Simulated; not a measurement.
Molecular dynamics of Ba4Ga4Sn4H3, charge -1

Input file:

```yaml
crystal:
  lattice:
    - [-2.32509, 4.027174, 5.40396]
    - [4.65018, 0.0, 5.40396]
    - [4.65018, 8.054348, 0.0]
  atoms:
    - { symbol: Ba, position: [-0.01027419, -0.0122995, 0.00772343] }
    - { symbol: Ga, position: [0.10594079, 0.4207671, 0.1142534] }
    - { symbol: Sn, position: [0.39663327, 0.0667503, 0.15278849] }
    - { symbol: H, position: [0.24361366, 0.60375954, 0.02468385] }
    - { symbol: Ba, position: [-0.00270521, 0.03217032, 0.49448933] }
    - { symbol: Ga, position: [0.07787635, 0.47541171, 0.57168429] }
    - { symbol: Sn, position: [0.35673197, 0.04944521, 0.68679349] }
    - { symbol: H, position: [0.30276178, 0.54233927, 0.5175466] }
    - { symbol: Ba, position: [0.51958421, 0.52672226, 0.22626077] }
    - { symbol: Ga, position: [0.61101787, 0.93834935, 0.3816402] }
    - { symbol: Sn, position: [0.85732472, 0.56608833, 0.36610507] }
    - { symbol: Ba, position: [0.48080541, 0.49935167, 0.76268908] }
    - { symbol: Ga, position: [0.67473353, 0.88140702, 0.86496768] }
    - { symbol: Sn, position: [0.93512318, 0.51389958, 0.8719428] }
    - { symbol: H, position: [0.7633104, 0.12364539, 0.79266778] }
total_charge: -1
basis:
  ecutwfc: 420.0
kpoints:
  mp_grid: { grid: [2, 2, 1] }
hamiltonian:
  xc: pbe
scf:
  occupations: { method: fermi_dirac, width: 0.05 }
  lower_state_search: "off"
  convergence: { dr2_threshold: 0.01 }
  max_iter: 70
md:
  timestep: 0.5
  n_steps: 200
  ensemble: nvt_langevin
  temperature: 910.0
  initial_velocities: maxwell_boltzmann
  seed: 727334
  friction: 0.02
```

Run as:

```bash
$ dft run input.yaml --threads 1 --pin off --max-ram 3072MiB --backend cpu --events-out ev --progress --plain --runs-dir out
```

It goes on from the last frame of an earlier run, with new velocities.

Output, in part (step lines):

```
md step     0: t =     0.00 fs  T =   849.3 K  F+E_penalty+E_count = -63071.18873124 eV  E_kin = 1.646772 eV  (6 SCF iters)
md step     1: t =     0.50 fs  T =   853.9 K  F+E_penalty+E_count = -63071.18860976 eV  E_kin = 1.655585 eV  (2 SCF iters)
md step     2: t =     1.00 fs  T =   865.9 K  F+E_penalty+E_count = -63071.18936682 eV  E_kin = 1.678873 eV  (2 SCF iters)
md step     3: t =     1.50 fs  T =   829.0 K  F+E_penalty+E_count = -63071.19001428 eV  E_kin = 1.607275 eV  (2 SCF iters)
md step     4: t =     2.00 fs  T =   829.0 K  F+E_penalty+E_count = -63071.19146200 eV  E_kin = 1.607309 eV  (2 SCF iters)
md step     5: t =     2.50 fs  T =   807.0 K  F+E_penalty+E_count = -63071.19386061 eV  E_kin = 1.564786 eV  (2 SCF iters)
md step     6: t =     3.00 fs  T =   809.5 K  F+E_penalty+E_count = -63071.19615077 eV  E_kin = 1.569572 eV  (2 SCF iters)
md step     7: t =     3.50 fs  T =   888.3 K  F+E_penalty+E_count = -63071.19782848 eV  E_kin = 1.722262 eV  (2 SCF iters)
[... lines left out ...]
md step   199: t =    99.50 fs  T =   898.9 K  F+E_penalty+E_count = -63071.22933769 eV  E_kin = 1.742935 eV  (2 SCF iters)
md step   200: t =   100.00 fs  T =   818.9 K  F+E_penalty+E_count = -63071.16618045 eV  E_kin = 1.587747 eV  (2 SCF iters)
```

The steps, from the saved trajectory:

```csv
time (fs),T (K),potential energy less start (eV)
0.0,849,0.000
3.0,810,-0.007
6.0,894,-0.006
9.0,933,-0.016
12.0,1119,-0.082
15.0,1022,-0.146
18.0,957,-0.157
21.0,1072,-0.143
24.0,913,-0.069
27.0,821,0.009
30.0,975,-0.026
33.0,1025,-0.094
36.0,1033,-0.138
39.0,1025,-0.037
42.0,875,0.247
45.0,893,0.281
48.0,946,0.124
51.0,1207,-0.130
54.0,1243,-0.273
57.0,1143,-0.205
60.0,935,-0.038
63.0,744,0.059
66.0,716,-0.028
69.0,786,-0.140
72.0,658,-0.001
75.0,867,-0.013
78.0,1083,-0.240
81.0,1075,-0.296
84.0,1006,-0.190
87.0,922,-0.037
90.0,817,0.094
93.0,727,0.041
96.0,858,-0.150
99.0,908,-0.100
```

The run went to its last step. A run of 0.1 ps of so small a system gives no equilibrium averages. The SCF threshold is loose, so the forces are noisy. Limits of this set-up: coarse k mesh, charged cell in a uniform background, uncorrected.

Mean squared displacements from the first frame to the last, about the centre of mass: Ba 0.04 Å², Ga 0.23 Å², Sn 0.04 Å², H 0.11 Å².

Last frame:

```xyz
15
Lattice="-2.3251 4.0272 5.4040 4.6502 0.0000 5.4040 4.6502 8.0543 0.0000" Properties=species:S:1:pos:R:3
Ba 0.241 0.164 -0.285
Ga 2.216 1.471 3.122
Sn 0.100 2.894 2.593
H 2.598 1.557 4.910
Ba 2.543 3.827 0.114
Ga 4.290 5.538 3.199
Sn 2.465 6.844 2.239
H 4.625 5.522 4.637
Ba 2.403 3.782 5.561
Ga 4.975 5.621 8.547
Sn 2.399 6.642 7.847
Ba 4.898 8.154 5.392
Ga 6.907 9.354 8.545
Sn 4.504 10.773 7.831
H 2.505 9.549 4.811
```

Run time: 14 min on 1 thread of Arm Neoverse V1, with other jobs on the host, peak memory 0.75 GiB.
